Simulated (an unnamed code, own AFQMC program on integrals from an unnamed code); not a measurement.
# ScH2O+ (singlet): AFQMC on the coupled-cluster ladder at scale of all distances = 2.398, def2-SVP

How near does AFQMC come to the top of the ladder for ScH2O+ (singlet)?

Method: def2-SVP, frozen cores; program: unnamed code, Gaussian basis, and an in-house AFQMC program on its integrals; all values are calculated.

Plan: PBE (unrestricted); PBE0 (unrestricted); CCSD(T) on RHF; CCSDT(Q) on RHF; Phaseless AFQMC, CISD trial on RHF; UHF; CCSD(T) on UHF; Phaseless AFQMC, CISD trial on UHF.

5 further runs of the same task are left out: 5 that didn't finish.

## (1) The system

The geometry derives from a PBE0/def2-TZVP stationary point (not a proven minimum). All distances are scaled together.

4 atoms, charge 1, spin multiplicity 1.

Atoms are counted from 1 here; the program's logs count them from 0.

No contacts short enough for the rule that draws bonds.

## (2) PBE (unrestricted)

Contents of in.yaml:

```yaml
crystal:
  periodic: [false, false, false]
  atoms:
    - {symbol: Sc, position_ang: [0.000000, 0.000000, 1.479908]}
    - {symbol: O, position_ang: [0.000000, 0.000000, -3.540623]}
    - {symbol: H, position_ang: [0.000000, 1.879104, -4.902467]}
    - {symbol: H, position_ang: [0.000000, -1.879104, -4.902467]}
basis:
  gaussian: {orbitals: def2-SVP}
total_charge: 1
magnetization: {spin_polarized: true, initial_magnetization: 0}
hamiltonian: {xc: {name: PBE}}
output: {orbitals: {seedname: orbitals}}
```

The run is started by

```
> dft run in.yaml --threads 1 --pin off --events-out ev --progress --plain --max-ram 1843MiB
```

Standard output, cut to the lines that bear on the results:

```text
Functional definition: PBE
  name "PBE"
  cite "Perdew, Burke & Ernzerhof, Phys. Rev. Lett. 77, 3865 (1996) doi:10.1103/PhysRevLett.77.3865"
  parent pbe
[...]
641 factors; their error is unknown
[...]
mean field -22748.09596296 eV, -835.9771074257 hartree, gradient 9.3e-6 eV, S^2 2.558342; 29 other end points of the search recorded, 0 dependent functions left out
reference -22748.09601650 eV, -835.9771093932 hartree; 15, 15 occupied and 40, 40 virtual orbitals, 641 factors
Total energy: -22748.09601650 eV, -835.9771093932 hartree
```

Run time: 4.9 min. Hardware: 1 thread of Arm Neoverse V1, shared host.

From the report: ⟨S²⟩ of the determinant 2.558 (pure singlet: 0.00). The determinant is far from a pure spin state, so its energy mixes those of several spin states (harmless only where they are near-degenerate, as at dissociation).

## (3) PBE0 (unrestricted)

in.yaml, as its differences from that of step 2:

```diff
@@ -11,3 +11,3 @@
 magnetization: {spin_polarized: true, initial_magnetization: 0}
-hamiltonian: {xc: {name: PBE}}
+hamiltonian: {xc: {name: PBE0}}
 output: {orbitals: {seedname: orbitals}}
```

Launched as before.

Standard output, cut to the lines that bear on the results:

```text
Functional definition: PBE0
  name "PBE0"
  cite "Adamo & Barone, J. Chem. Phys. 110, 6158 (1999) doi:10.1063/1.478522"
  cite "Perdew, Burke & Ernzerhof, Phys. Rev. Lett. 77, 3865 (1996) doi:10.1103/PhysRevLett.77.3865"
  parent pbe
[...]
582 factors; integrals over basis functions are off by at most 5.9e-4 eV
[...]
mean field -22749.39583068 eV, -836.0248766833 hartree, gradient 4.1e-6 eV, S^2 2.873589; 25 other end points of the search recorded, 0 dependent functions left out
reference -22749.39587998 eV, -836.0248784951 hartree; 15, 15 occupied and 40, 40 virtual orbitals, 582 factors
Total energy: -22749.39587998 eV, -836.0248784951 hartree
```

Run time: 2.8 min. Hardware: 1 thread of Arm Neoverse V1, shared host.

From the report: ⟨S²⟩ of the determinant 2.874 (pure singlet: 0.00). The determinant is far from a pure spin state, so its energy mixes those of several spin states (harmless only where they are near-degenerate, as at dissociation).

## (4) CCSD(T) on RHF

in.yaml, as its differences from that of step 3:

```diff
@@ -10,4 +10,3 @@
 total_charge: 1
-magnetization: {spin_polarized: true, initial_magnetization: 0}
-hamiltonian: {xc: {name: PBE0}}
-output: {orbitals: {seedname: orbitals}}
+magnetization: {spin_polarized: false}
+correlation: {method: ccsd_t, electrons: outside_noble_gas, hamiltonian_folder: ham}
```

Same command.

Standard output, cut to the lines that bear on the results:

```text
Functional definition: HF
  name "HF"
  cite "Fock, Z. Phys. 61, 126 (1930) doi:10.1007/BF01340294"
  parent pbe
[...]
582 factors; integrals over basis functions are off by at most 5.9e-4 eV
[...]
mean field -22715.64117583 eV, -834.7844159971 hartree, gradient 8.8e-9 eV, S^2 0.000000; 86 other end points of the search recorded, 0 dependent functions left out; unrestricted orbitals would lower it
[...]
determinant -22715.64117583 eV, -834.7844159971 hartree, with singles and doubles -22724.98510888 eV, -835.1277992031 hartree
[...]
second order -10.77554969 eV of doubles, -0.00000000 eV of singles
cycle   1  -9.00962091 eV  change   -1.7e-1 eV  update   2.0e-1
[...]
cycle  38  -12.99689064 eV  change    4.7e-6 eV  update   3.5e-6
perturbative correction -1.38492180 eV, -0.0508949376 hartree
WARN: in the space of 9 natural orbitals, full CI finds another state of this spin 0.085 eV below this run's state, or below the method's energy where it doesn't find this run's state
WARN: the results are in doubt because among natural orbitals full CI differs from the method by +0.457 eV
Total energy: -22729.62106406 eV, -835.2981674136 hartree
In doubt: among natural orbitals full CI differs from the method by +0.457 eV
```

It took 66 s on 1 thread of Arm Neoverse V1, shared host.

From the report: correlation -14.3818 eV; T1 0.058; largest double amplitude 0.65. Mind the lines of doubt at the end of the log.

This run also writes the integrals to the folder ham.

## (5) CCSDT(Q) on RHF

in.yaml, as its differences from that of step 4:

```diff
@@ -11,2 +11,2 @@
 magnetization: {spin_polarized: false}
-correlation: {method: ccsd_t, electrons: outside_noble_gas, hamiltonian_folder: ham}
+correlation: {method: ccsdt_q, electrons: outside_noble_gas}
```

Same command.

Standard output:

```text
Functional definition: HF
  name "HF"
  cite "Fock, Z. Phys. 61, 126 (1930) doi:10.1007/BF01340294"
  parent pbe
  exchange = exact_x
  correlation = 0
917 factors; integrals over basis functions are off by at most 1.7e-7 eV
mean field evaluation 1: about -22668.7012 eV, gradient 9.6e1 eV
mean field evaluation 2: about -22668.7032 eV, gradient 9.6e1 eV
mean field evaluation 4: about -22375.8365 eV, gradient 1.5e2 eV
mean field evaluation 8: about -22683.3884 eV, gradient 5.2e1 eV
mean field evaluation 16: about -22715.4882 eV, gradient 4.4e-1 eV
mean field evaluation 32: about -22715.4939 eV, gradient 9.2e-2 eV
mean field evaluation 64: about -22697.5267 eV, gradient 3.1e1 eV
mean field evaluation 96: about -22704.4762 eV, gradient 4.9e1 eV
mean field evaluation 128: about -22715.5054 eV, gradient 1.2e-1 eV
mean field evaluation 160: about -22715.6412 eV, gradient 4.6e-9 eV
mean field evaluation 192: about -22715.3110 eV, gradient 6.7e0 eV
mean field evaluation 224: about -22715.5922 eV, gradient 1.1e0 eV
mean field evaluation 256: about -22715.6029 eV, gradient 1.6e-2 eV
mean field evaluation 288: about -22715.6033 eV, gradient 1.4e-1 eV
mean field evaluation 320: about -22712.6079 eV, gradient 3.7e-1 eV
mean field evaluation 352: about -22715.4827 eV, gradient 1.1e0 eV
mean field evaluation 384: about -22715.5055 eV, gradient 1.2e-2 eV
mean field evaluation 416: about -22714.8557 eV, gradient 2.2e-1 eV
mean field evaluation 448: about -22713.5917 eV, gradient 5.1e-1 eV
mean field evaluation 480: about -22713.1080 eV, gradient 2.8e-3 eV
mean field evaluation 512: about -22713.5256 eV, gradient 7.2e-3 eV
mean field evaluation 544: about -22713.1079 eV, gradient 2.1e-2 eV
mean field evaluation 576: about -22714.7148 eV, gradient 6.4e-1 eV
mean field evaluation 608: about -22712.9218 eV, gradient 4.3e-3 eV
mean field evaluation 640: about -22714.7039 eV, gradient 6.2e-1 eV
mean field evaluation 672: about -22712.9207 eV, gradient 5.1e-3 eV
mean field evaluation 704: about -22715.5027 eV, gradient 4.7e-1 eV
mean field evaluation 736: about -22712.6063 eV, gradient 9.1e-3 eV
mean field evaluation 768: about -22712.6181 eV, gradient 7.5e-4 eV
mean field evaluation 800: about -22712.7220 eV, gradient 4.7e0 eV
mean field evaluation 832: about -22713.5237 eV, gradient 4.5e-2 eV
mean field evaluation 864: about -22713.1520 eV, gradient 7.9e-1 eV
mean field evaluation 896: about -22713.3718 eV, gradient 7.5e0 eV
mean field evaluation 928: about -22688.2691 eV, gradient 7.5e-3 eV
mean field evaluation 960: about -22687.9466 eV, gradient 4.1e-4 eV
mean field evaluation 992: about -22715.2440 eV, gradient 9.0e-3 eV
mean field evaluation 1024: about -22714.7148 eV, gradient 1.1e-1 eV
mean field evaluation 1056: about -22713.3998 eV, gradient 2.7e-2 eV
mean field evaluation 1088: about -22712.5388 eV, gradient 3.6e0 eV
mean field evaluation 1120: about -22712.6226 eV, gradient 1.1e-3 eV
mean field evaluation 1152: about -22713.6985 eV, gradient 4.3e-4 eV
mean field evaluation 1184: about -22713.5263 eV, gradient 2.9e-3 eV
mean field evaluation 1216: about -22714.2096 eV, gradient 3.9e0 eV
mean field evaluation 1248: about -22715.6340 eV, gradient 5.9e-1 eV
mean field evaluation 1280: about -22712.8893 eV, gradient 2.7e0 eV
mean field evaluation 1312: about -22713.1080 eV, gradient 9.2e-4 eV
mean field evaluation 1344: about -22715.3287 eV, gradient 3.1e0 eV
mean field evaluation 1376: about -22715.2437 eV, gradient 1.1e-1 eV
mean field evaluation 1408: about -22713.8728 eV, gradient 2.0e-3 eV
mean field evaluation 1440: about -22714.7146 eV, gradient 3.6e-4 eV
mean field evaluation 1472: about -22715.5985 eV, gradient 4.7e-3 eV
mean field evaluation 1504: about -22713.1000 eV, gradient 2.2e-1 eV
mean field evaluation 1536: about -22701.8101 eV, gradient 7.5e0 eV
mean field evaluation 1568: about -22713.5263 eV, gradient 1.1e-3 eV
mean field evaluation 1600: about -22715.5055 eV, gradient 8.0e-4 eV
mean field evaluation 1632: about -22713.8856 eV, gradient 1.2e-3 eV
mean field evaluation 1664: about -22712.9218 eV, gradient 8.6e-3 eV
mean field evaluation 1696: about -22713.3789 eV, gradient 1.1e-3 eV
mean field evaluation 1728: about -22714.8560 eV, gradient 2.1e-3 eV
mean field evaluation 1760: about -22702.2575 eV, gradient 9.7e0 eV
mean field evaluation 1792: about -22714.8286 eV, gradient 1.4e-2 eV
mean field evaluation 1824: about -22713.8715 eV, gradient 3.9e-1 eV
mean field evaluation 1856: about -22713.6254 eV, gradient 1.9e-4 eV
mean field evaluation 1888: about -22713.0993 eV, gradient 1.5e-2 eV
mean field evaluation 1920: about -22712.7985 eV, gradient 1.6e-2 eV
mean field evaluation 1952: about -22713.8149 eV, gradient 4.8e0 eV
mean field evaluation 1984: about -22712.4962 eV, gradient 1.4e-3 eV
mean field evaluation 2016: about -22712.9823 eV, gradient 1.2e-4 eV
mean field evaluation 2048: about -22715.3707 eV, gradient 1.0e-2 eV
mean field evaluation 2080: about -22714.8288 eV, gradient 1.3e-1 eV
mean field evaluation 2112: about -22713.6009 eV, gradient 6.1e-1 eV
mean field evaluation 2144: about -22705.5200 eV, gradient 1.9e1 eV
mean field evaluation 2176: about -22713.5406 eV, gradient 5.7e-1 eV
mean field evaluation 2208: about -22714.0438 eV, gradient 2.1e-3 eV
mean field evaluation 2240: about -22713.1033 eV, gradient 6.3e-2 eV
mean field evaluation 2272: about -22688.2978 eV, gradient 5.0e-1 eV
mean field evaluation 2304: about -22687.9431 eV, gradient 8.2e-2 eV
mean field evaluation 2336: about -22687.8623 eV, gradient 3.8e-3 eV
mean field evaluation 2368: about -22714.7090 eV, gradient 5.1e-1 eV
mean field evaluation 2400: about -22714.7163 eV, gradient 1.4e-3 eV
mean field evaluation 2432: about -22709.8383 eV, gradient 2.3e1 eV
mean field evaluation 2464: about -22712.6179 eV, gradient 2.7e-4 eV
mean field evaluation 2496: about -22712.9175 eV, gradient 2.0e-2 eV
mean field evaluation 2528: about -22714.5396 eV, gradient 2.4e0 eV
mean field evaluation 2560: about -22712.9822 eV, gradient 6.5e-2 eV
mean field evaluation 2592: about -22712.4962 eV, gradient 2.5e-4 eV
mean field evaluation 2624: about -22715.2434 eV, gradient 2.9e-2 eV
mean field evaluation 2656: about -22714.3006 eV, gradient 2.6e-2 eV
mean field evaluation 2688: about -22713.5206 eV, gradient 2.8e-2 eV
mean field evaluation 2720: about -22712.9805 eV, gradient 2.6e-2 eV
mean field -22715.64117030 eV, -834.7844157938 hartree, gradient 2.2e-9 eV, S^2 0.000000; 87 other end points of the search recorded, 0 dependent functions left out; unrestricted orbitals would lower it
[... 39 lines left out ...]
determinant -22715.64117030 eV, -834.7844157938 hartree, with singles and doubles -22724.98514331 eV, -835.1278004687 hartree
determinant -22715.60302751 eV, -834.7830140721 hartree, with singles and doubles -22724.95851532 eV, -835.1268219080 hartree
determinant -22715.59845086 eV, -834.7828458833 hartree, with singles and doubles -22724.95507754 eV, -835.1266955717 hartree
determinant -22715.50552614 eV, -834.7794309631 hartree, with singles and doubles -22725.01299768 eV, -835.1288240976 hartree
determinant -22715.49160122 eV, -834.7789192316 hartree, with singles and doubles -22724.97401622 eV, -835.1273915556 hartree
determinant -22715.48939501 eV, -834.7788381550 hartree, with singles and doubles -22724.96999523 eV, -835.1272437869 hartree
determinant -22715.37632086 eV, -834.7746827567 hartree, with singles and doubles -22724.72231713 eV, -835.1181417844 hartree
determinant -22715.37067910 eV, -834.7744754257 hartree, with singles and doubles -22724.71780239 eV, -835.1179758708 hartree
determinant -22715.31627276 eV, -834.7724760294 hartree, with singles and doubles -22724.67525613 eV, -835.1164123245 hartree
determinant -22715.24396440 eV, -834.7698187462 hartree, with singles and doubles -22724.74760242 eV, -835.1190710018 hartree
determinant -22715.24108052 eV, -834.7697127655 hartree, with singles and doubles -22724.74229192 eV, -835.1188758446 hartree
determinant -22715.23925640 eV, -834.7696457307 hartree, with singles and doubles -22726.68350500 eV, -835.1902141094 hartree
determinant -22715.22265699 eV, -834.7690357135 hartree, with singles and doubles -22724.68588471 eV, -835.1168029177 hartree
determinant -22714.85595273 eV, -834.7555595806 hartree, with singles and doubles -22723.79750909 eV, -835.0841557160 hartree
determinant -22714.85593628 eV, -834.7555589759 hartree, with singles and doubles -22723.79721515 eV, -835.0841449138 hartree
determinant -22714.83212837 eV, -834.7546840514 hartree, with singles and doubles -22723.77979298 eV, -835.0835046609 hartree
determinant -22714.82891802 eV, -834.7545660733 hartree, with singles and doubles -22723.77827428 eV, -835.0834488496 hartree
determinant -22714.82856422 eV, -834.7545530714 hartree, with singles and doubles -22723.77680992 eV, -835.0833950356 hartree
determinant -22714.82642819 eV, -834.7544745738 hartree, with singles and doubles -22723.77617586 eV, -835.0833717342 hartree
determinant -22714.72558813 eV, -834.7507687697 hartree, with singles and doubles -22723.81846651 eV, -835.0849258868 hartree
determinant -22714.71904969 eV, -834.7505284867 hartree, with singles and doubles -22723.91052287 eV, -835.0883088958 hartree
determinant -22714.71626979 eV, -834.7504263273 hartree, with singles and doubles -22723.79285780 eV, -835.0839847843 hartree
determinant -22714.71624557 eV, -834.7504254370 hartree, with singles and doubles -22723.79455714 eV, -835.0840472338 hartree
determinant -22714.71503010 eV, -834.7503807695 hartree, with singles and doubles -22723.79052225 eV, -835.0838989544 hartree
determinant -22714.71456520 eV, -834.7503636845 hartree, with singles and doubles -22723.79152327 eV, -835.0839357412 hartree
determinant -22714.59966769 eV, -834.7461412791 hartree, with singles and doubles -22723.93117407 eV, -835.0890678134 hartree
determinant -22714.30264185 eV, -834.7352257808 hartree, with singles and doubles -22723.54246678 eV, -835.0747830841 hartree
determinant -22714.29947003 eV, -834.7351092185 hartree, with singles and doubles -22723.53730630 eV, -835.0745934397 hartree
determinant -22714.04376232 eV, -834.7257121333 hartree, with singles and doubles -22723.27496168 eV, -835.0649524527 hartree
determinant -22714.03925164 eV, -834.7255463689 hartree, with singles and doubles -22723.27031481 eV, -835.0647816834 hartree
determinant -22714.03484052 eV, -834.7253842635 hartree, with singles and doubles -22723.26257334 eV, -835.0644971896 hartree
determinant -22713.88564382 eV, -834.7199013858 hartree, with singles and doubles -22723.73658793 eV, -835.0819169046 hartree
determinant -22713.87631256 eV, -834.7195584683 hartree, with singles and doubles -22723.71542180 eV, -835.0811390637 hartree
determinant -22713.87281714 eV, -834.7194300138 hartree, with singles and doubles -22723.71181037 eV, -835.0810063460 hartree
determinant -22713.69848452 eV, -834.7130234083 hartree, with singles and doubles -22723.35905467 eV, -835.0680428130 hartree
determinant -22713.69483059 eV, -834.7128891287 hartree, with singles and doubles -22723.35326126 eV, -835.0678299091 hartree
determinant -22713.62544740 eV, -834.7103393436 hartree, with singles and doubles -22723.46655347 eV, -835.0719933213 hartree
determinant -22713.62124519 eV, -834.7101849152 hartree, with singles and doubles -22723.46196993 eV, -835.0718248792 hartree
determinant -22713.60814095 eV, -834.7097033435 hartree, with singles and doubles -22723.43159928 eV, -835.0707087785 hartree
determinant -22713.52631906 eV, -834.7066964443 hartree, with singles and doubles -22722.43457750 eV, -835.0340689039 hartree
determinant -22713.52558756 eV, -834.7066695623 hartree, with singles and doubles -22722.43218927 eV, -835.0339811379 hartree
determinant -22713.52368025 eV, -834.7065994697 hartree, with singles and doubles -22722.43018910 eV, -835.0339076332 hartree
determinant -22713.52242768 eV, -834.7065534389 hartree, with singles and doubles -22722.42906723 eV, -835.0338664051 hartree
determinant -22713.52195775 eV, -834.7065361692 hartree, with singles and doubles -22722.42849272 eV, -835.0338452922 hartree
determinant -22713.43502481 eV, -834.7033414424 hartree, with singles and doubles -22723.09075983 eV, -835.0581831596 hartree
determinant -22713.42981217 eV, -834.7031498814 hartree, with singles and doubles -22723.08373313 eV, -835.0579249332 hartree
determinant -22713.40330567 eV, -834.7021757856 hartree, with singles and doubles -22722.51774203 eV, -835.0371251439 hartree
determinant -22713.39991997 eV, -834.7020513637 hartree, with singles and doubles -22723.43021032 eV, -835.0706577350 hartree
determinant -22713.39970175 eV, -834.7020433441 hartree, with singles and doubles -22723.43066439 eV, -835.0706744219 hartree
determinant -22713.37891467 eV, -834.7012794329 hartree, with singles and doubles -22723.42481942 eV, -835.0704596233 hartree
determinant -22713.15201566 eV, -834.6929410480 hartree, with singles and doubles -22723.16691818 eV, -835.0609819275 hartree
determinant -22713.12327029 eV, -834.6918846754 hartree, with singles and doubles -22723.15663045 eV, -835.0606038602 hartree
determinant -22713.12298032 eV, -834.6918740190 hartree, with singles and doubles -22723.15730394 eV, -835.0606286106 hartree
determinant -22713.10803164 eV, -834.6913246653 hartree, with singles and doubles -22722.61771898 eV, -835.0407992289 hartree
determinant -22713.10341591 eV, -834.6911550401 hartree, with singles and doubles -22722.60573161 eV, -835.0403587014 hartree
determinant -22713.10097218 eV, -834.6910652346 hartree, with singles and doubles -22722.60302862 eV, -835.0402593683 hartree
determinant -22713.10044013 eV, -834.6910456823 hartree, with singles and doubles -22722.60251106 eV, -835.0402403481 hartree
determinant -22713.09936040 eV, -834.6910060031 hartree, with singles and doubles -22722.60118351 eV, -835.0401915618 hartree
determinant -22712.98225994 eV, -834.6867026404 hartree, with singles and doubles -22722.70005774 eV, -835.0438251227 hartree
determinant -22712.92185156 eV, -834.6844826735 hartree, with singles and doubles -22722.25897780 eV, -835.0276157338 hartree
determinant -22712.92070086 eV, -834.6844403858 hartree, with singles and doubles -22722.25739379 eV, -835.0275575225 hartree
determinant -22712.91748752 eV, -834.6843222980 hartree, with singles and doubles -22722.25432216 eV, -835.0274446423 hartree
determinant -22712.79853757 eV, -834.6799509678 hartree, with singles and doubles -22722.32791231 eV, -835.0301490305 hartree
determinant -22712.62257007 eV, -834.6734842815 hartree, with singles and doubles -22722.32529700 eV, -835.0300529194 hartree
determinant -22712.62243866 eV, -834.6734794523 hartree, with singles and doubles -22722.32558509 eV, -835.0300635065 hartree
determinant -22712.61806532 eV, -834.6733187351 hartree, with singles and doubles -22722.32211731 eV, -835.0299360681 hartree
determinant -22712.61790714 eV, -834.6733129219 hartree, with singles and doubles -22722.32257366 eV, -835.0299528387 hartree
determinant -22712.60634734 eV, -834.6728881071 hartree, with singles and doubles -22722.31894550 eV, -835.0298195060 hartree
determinant -22712.49620356 eV, -834.6688403981 hartree, with singles and doubles -22722.41039171 eV, -835.0331800925 hartree
determinant -22715.64117030 eV, -834.7844157938 hartree, with singles and doubles -22728.00859997 eV, -835.2389104512 hartree
determinant -22715.48939501 eV, -834.7788381550 hartree, with singles and doubles -22727.99658416 eV, -835.2384688787 hartree
determinant -22715.23925640 eV, -834.7696457307 hartree, with singles and doubles -22728.23618268 eV, -835.2472739618 hartree
unrestricted determinant -22725.52667164 eV, -835.1477012677 hartree, S^2 2.9752
10 core orbitals not correlated: weight in the atoms' cores, before any rotation towards them, 1.000 or more for the frozen orbitals, at most 0.000 for the correlated occupied ones
[... 1 line left out ...]
second order -10.77566768 eV of doubles, -0.00000000 eV of singles
[... 299 lines left out ...]
the amplitudes didn't converge, or were refused; trying again from the screening CCSD amplitudes
[... 299 lines left out ...]
Error: not converged in 300 cycles: update norm 5.770e-5, energy change 3.186e-8 eV, smallest ratio of the change in the update to the step in singles and doubles: 8.2e-4
```

Wall time 5.6 min (1 thread of Arm Neoverse V1, shared host); peak memory 0.36 GiB.

The run did not converge; it gives no energy for the table.

(Part 1 of 2 ends here.)
